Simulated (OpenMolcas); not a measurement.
# Re²⁺ among point charges: CASSCF levels and susceptibility, part 2 of 2

How does a field of 6 point charges split the states of Re²⁺, and what χT follows?

OpenMolcas 26.06; ANO-RCC-VTZP, DKH2, active space 5 electrons in 5 orbitals (5d), orbitals: per spin and parity. Surroundings: 6 point charges of -1.7 e arranged as a trigonal antiprism (D3d), 1.8 Å from the ion, with a polar angle of 53.6° against the regular 54.74°. The active orbitals were held to one l. Earlier steps stand in the parts before.

### 6 RASSI: spin-orbit coupling between the states

Input file a.inp:

```
&RASSI
NrOfJobIphs=3 1 24 75
1
1 2 3 4 5 6 7 8 9 10 11 12 13 14 15 16 17 18 19 20 21 22 23 24
1 2 3 4 5 6 7 8 9 10 11 12 13 14 15 16 17 18 19 20 21 22 23 24 25 26 27
28 29 30 31 32 33 34 35 36 37 38 39 40 41 42 43 44 45 46 47 48 49 50 51
52 53 54 55 56 57 58 59 60 61 62 63 64 65 66 67 68 69 70 71 72 73 74 75
IphNames
JOB001
JOB002
JOB003
EJob
SpinOrbit
DIPRint=1.0
SOCoupling=1000.0
Subsets=2
Property=9
'ANGMOM' 1 'ANGMOM' 2 'ANGMOM' 3 'MLTPL  1' 1 'MLTPL  1' 2 'MLTPL  1' 3
'AMFI' 1 'AMFI' 2 'AMFI' 3
SOProperty=3
'ANGMOM' 1 'ANGMOM' 2 'ANGMOM' 3
```

Log:

```text
SPIN-FREE ENERGIES:
  (Shifted by EMIN (a.u.) =     -16682.0247861134)

 SF State       Relative EMIN(au)   Rel lowest level(eV)    D:o, cm**(-1)      L_eff

    26             0.0000000000        0.0000000000              0.0000         4.1
    27             0.0044329033        0.1206254428            972.9098         4.1
    28             0.0044329173        0.1206258239            972.9129         4.1
     2             0.0427574313        1.1634889777           9384.1715         2.9
     3             0.0453156638        1.2331020295           9945.6386         2.8
     4             0.0453156665        1.2331021052           9945.6392         2.8
     5             0.0634852058        1.7275204546          13933.3921         3.0
     1             0.0670575611        1.8247291971          14717.4335         0.0
     6             0.0697674309        1.8984685103          15312.1812         2.9
     7             0.0697675474        1.8984716789          15312.2067         2.9
    29             0.0809351070        2.2023564578          17763.2028         4.4
    30             0.0849571166        2.3118009138          18645.9318         4.9
    31             0.0864444391        2.3522730221          18972.3614         4.7
    32             0.0864444684        2.3522738192          18972.3678         4.7
    33             0.0888635693        2.4181009067          19503.2991         4.6
    34             0.0888635870        2.4181013885          19503.3030         4.6
    35             0.0917614994        2.4969576035          20139.3213         4.5
    36             0.0972739973        2.6469603117          21349.1747         4.3
    37             0.0972740018        2.6469604346          21349.1757         4.3
    38             0.1164944613        3.1699757829          25567.5790         3.6
    39             0.1164945143        3.1699772234          25567.5906         3.6
    40             0.1216095207        3.3091636387          26690.2047         3.6
    41             0.1257562292        3.4220013264          27600.3021         3.3
    42             0.1332199553        3.6250996597          29238.4006         3.3
    43             0.1332200632        3.6251025945          29238.4243         3.3
    44             0.1356229567        3.6904886585          29765.7984         3.6
     8             0.1480932030        4.0298213482          32502.7011         3.5
     9             0.1480932165        4.0298217155          32502.7041         3.5
    10             0.1517236133        4.1286098451          33299.4841         3.7
    11             0.1520845954        4.1384326667          33378.7105         3.1
    12             0.1520846061        4.1384329587          33378.7129         3.1
    45             0.1528307490        4.1587365413          33542.4723         3.7
    46             0.1528308570        4.1587394800          33542.4960         3.7
    13             0.1544212331        4.2020158192          33891.5432         3.0
    14             0.1806580445        4.9159558278          39649.8577         2.3
    15             0.1806580508        4.9159560001          39649.8591         2.3
    16             0.1845882484        5.0229021235          40512.4378         2.5
    17             0.1913633110        5.2072609679          41999.3921         2.5
    18             0.1913633183        5.2072611683          41999.3937         2.5
    47             0.1922701347        5.2319368981          42198.4169         5.4
Eigenvalues of complex Hamiltonian:
   -----------------------------------
  (Shifted by EMIN (a.u.) =     -16682.0247861134)

 SO State       Relative EMIN(au)   Rel lowest level(eV)    D:o, cm**(-1)     J-value

     1            -0.0224526317        0.0000000000              0.0000         3.1
     2            -0.0224526317        0.0000000000              0.0000         3.1
     3            -0.0023825253        0.5461354191           4404.8792         3.1
     4            -0.0023825253        0.5461354191           4404.8792         3.1
     5             0.0010654537        0.6399597052           5161.6231         3.3
     6             0.0010654537        0.6399597052           5161.6231         3.3
     7             0.0303426774        1.4366335477          11587.2310         2.7
     8             0.0303426774        1.4366335477          11587.2310         2.7
     9             0.0304758748        1.4402580336          11616.4645         2.7
    10             0.0304758748        1.4402580336          11616.4645         2.7
    11             0.0362039835        1.5961278140          12873.6390         2.7
    12             0.0362039835        1.5961278140          12873.6390         2.7
    13             0.0410268414        1.7273644629          13932.1340         2.4
    14             0.0410268414        1.7273644629          13932.1340         2.4
    15             0.0426672266        1.7720016162          14292.1569         2.6
    16             0.0426672266        1.7720016162          14292.1569         2.6
    17             0.0455091774        1.8493350387          14915.8930         2.4
    18             0.0455091774        1.8493350387          14915.8930         2.4
    19             0.0590227181        2.2170572139          17881.7724         2.8
    20             0.0590227181        2.2170572139          17881.7724         2.8
    21             0.0605179919        2.2577456873          18209.9470         2.7
    22             0.0605179919        2.2577456873          18209.9470         2.7
    23             0.0637967942        2.3469664420          18929.5610         2.3
    24             0.0637967942        2.3469664420          18929.5610         2.3
    25             0.0646920303        2.3713270574          19126.0426         2.9
    26             0.0646920303        2.3713270574          19126.0426         2.9
    27             0.0650492464        2.3810474034          19204.4424         2.8
    28             0.0650492464        2.3810474034          19204.4424         2.8
    29             0.0660407095        2.4080264886          19422.0434         3.0
    30             0.0660407095        2.4080264886          19422.0434         3.0
    31             0.0741267848        2.6280598072          21196.7318         2.6
    32             0.0741267848        2.6280598072          21196.7318         2.6
    33             0.0743607855        2.6344272892          21248.0891         2.6
    34             0.0743607855        2.6344272892          21248.0891         2.6
    35             0.0755946063        2.6680012637          21518.8814         4.0
    36             0.0755946063        2.6680012637          21518.8814         4.0
    37             0.0758084786        2.6738210262          21565.8210         3.6
    38             0.0758084786        2.6738210262          21565.8210         3.6
    39             0.0761061521        2.6819211354          21631.1528         2.5
    40             0.0761061521        2.6819211354          21631.1528         2.5
    41             0.0790123327        2.7610023379          22268.9857         3.1
Weights of the five most important spin-orbit-free states for each spin-orbit state.

 SO State  Total energy (au)           Spin-free states, spin, and weights
 -------------------------------------------------------------------------------------------------------
    1        -0.022453      26 0.5  0.3398   27 0.5  0.2435   28 0.5  0.2435    2 1.5  0.0461    4 1.5  0.0382
    2        -0.022453      26 0.5  0.3398   27 0.5  0.2435   28 0.5  0.2435    2 1.5  0.0461    4 1.5  0.0382
    3        -0.002383      26 0.5  0.5086   27 0.5  0.1701   28 0.5  0.1701    3 1.5  0.0417    4 1.5  0.0417
    4        -0.002383      26 0.5  0.5086   27 0.5  0.1701   28 0.5  0.1701    3 1.5  0.0417    4 1.5  0.0417
    5         0.001065      28 0.5  0.4175   27 0.5  0.4175    2 1.5  0.0457    3 1.5  0.0338    4 1.5  0.0338
    6         0.001065      28 0.5  0.4175   27 0.5  0.4175    2 1.5  0.0457    3 1.5  0.0338    4 1.5  0.0338
    7         0.030343       3 1.5  0.2505    4 1.5  0.2504    1 2.5  0.1728    2 1.5  0.1493   26 0.5  0.0316
    8         0.030343       3 1.5  0.2505    4 1.5  0.2504    1 2.5  0.1728    2 1.5  0.1493   26 0.5  0.0316
    9         0.030476       2 1.5  0.3648    1 2.5  0.1679    4 1.5  0.1499    3 1.5  0.1498    5 1.5  0.0486
   10         0.030476       2 1.5  0.3648    1 2.5  0.1679    4 1.5  0.1499    3 1.5  0.1498    5 1.5  0.0486
   11         0.036204       2 1.5  0.3044    1 2.5  0.2285    3 1.5  0.1583    4 1.5  0.1583   26 0.5  0.0359
   12         0.036204       2 1.5  0.3044    1 2.5  0.2285    3 1.5  0.1583    4 1.5  0.1583   26 0.5  0.0359
```

These steps: 30 s of run time, 1 thread of Arm Neoverse V1, shared host.

States without spin-orbit coupling:

```
state  degeneracy  E (cm-1)  free-ion L (%)
  2A1           1         0          H (26)
   2E           2       973          H (28)
  4A2           1      9384          G (54)
   4E           2      9946          G (52)
  4A1           1     13933          F (41)
  6A1           1     14717         S (100)
   4E           2     15312          F (40)
  2A2           1     17763          F (54)
  2A2           1     18646          I (48)
   2E           2     18972          I (42)
   2E           2     19503          I (40)
  2A1           1     20139          I (40)
   2E           2     21349          H (31)
   2E           2     25568          F (37)
  2A2           1     26690          G (38)
  2A1           1     27600          G (35)
   2E           2     29238          G (36)
  2A1           1     29766          G (70)
   4E           2     32503          G (82)
  4A1           1     33299          G (99)
   4E           2     33379          G (57)
   2E           2     33542          D (50)
  4A1           1     33892          G (51)
   4E           2     39650          D (77)
```

With spin-orbit coupling:

```
E (cm-1)  Degeneracy  Label  2S+1               g
     0.0           2   E1/2     2  1.97 2.31 2.31
    4405           2   E1/2     2  0.39 0.63 0.63
    5162           2   E3/2     2  0.00 0.00 0.75
   11587           2   E1/2     4  1.39 1.40 3.82
   11616           2   E3/2     4  0.00 0.00 4.56
   12874           2   E1/2     4  1.76 2.42 2.42
   13932           2   E3/2     4  0.00 0.00 4.13
   14292           2   E1/2     4  0.05 0.66 0.66
   14916           2   E1/2     4  0.70 0.70 4.26
   17882           2   E1/2     4  1.57 3.46 3.46
   18210           2   E3/2     4  0.00 0.00 4.12
   18930           2   E1/2     4  0.04 0.04 6.20
   19126           2   E1/2     4  0.15 1.94 1.94
   19204           2   E3/2     4  0.00 0.00 2.96
   19422           2   E1/2     4  1.96 2.21 2.21
   21197           2   E1/2     6  1.39 5.14 5.14
   21248           2   E3/2     6  0.00 0.00 4.60
   21519           2   E3/2     2  0.00 0.00 1.49
   21566           2   E1/2     2  0.77 1.01 1.01
   21631           2   E1/2     6  0.01 0.01 6.57
   22269           2   E1/2     2  1.03 2.70 2.70
   23943           2   E1/2     2  1.10 1.16 1.16
   24315           2   E1/2     2  0.16 0.43 0.43
   24616           2   E3/2     2  0.00 0.00 2.31
```

The table of states holds 24 of 67 computed; the rest, higher up, is left out. Principal g values are given for doublets only; a zero marks a field direction without first-order Zeeman splitting.

Powder χT (cm³ K/mol): 0.45 at 2 K, 0.46 at 5 K, 0.46 at 10 K, 0.46 at 20 K, 0.47 at 50 K, 0.49 at 100 K, 0.51 at 150 K, 0.52 at 200 K, 0.54 at 250 K, 0.56 at 300 K.

### 7 Summary of results

The summary covers parts 1 to 2.

| quantity | value |
| --- | --- |
| method | CASSCF |
| spin-free ground state | 2A1, 1-fold in its orbital part |
| first state of the same spin within the active space | 2E at 973 cm⁻¹ |
| lowest level | 2-fold E1/2, g = 1.97, 2.31, 2.31 |
| next level | 4404.9 cm⁻¹ |
| χT at 300 K | 0.56 cm³ K/mol |
| effective moment at 300 K | 2.11 μB |

The spin-free ground state (2A1) comes to 26 % from free-ion H terms and has less than the highest spin computed. χT at 300 K is 0.56, against 0.38 cm³ K/mol for the spin alone, so orbital moment adds to it. The field of point charges can differ much from that of real complexes. With metal d orbitals alone active, the gaps between spin states are rough; where two lie within a few thousand cm-1, their order is open. This is an electrostatic model: the charges have no orbitals.
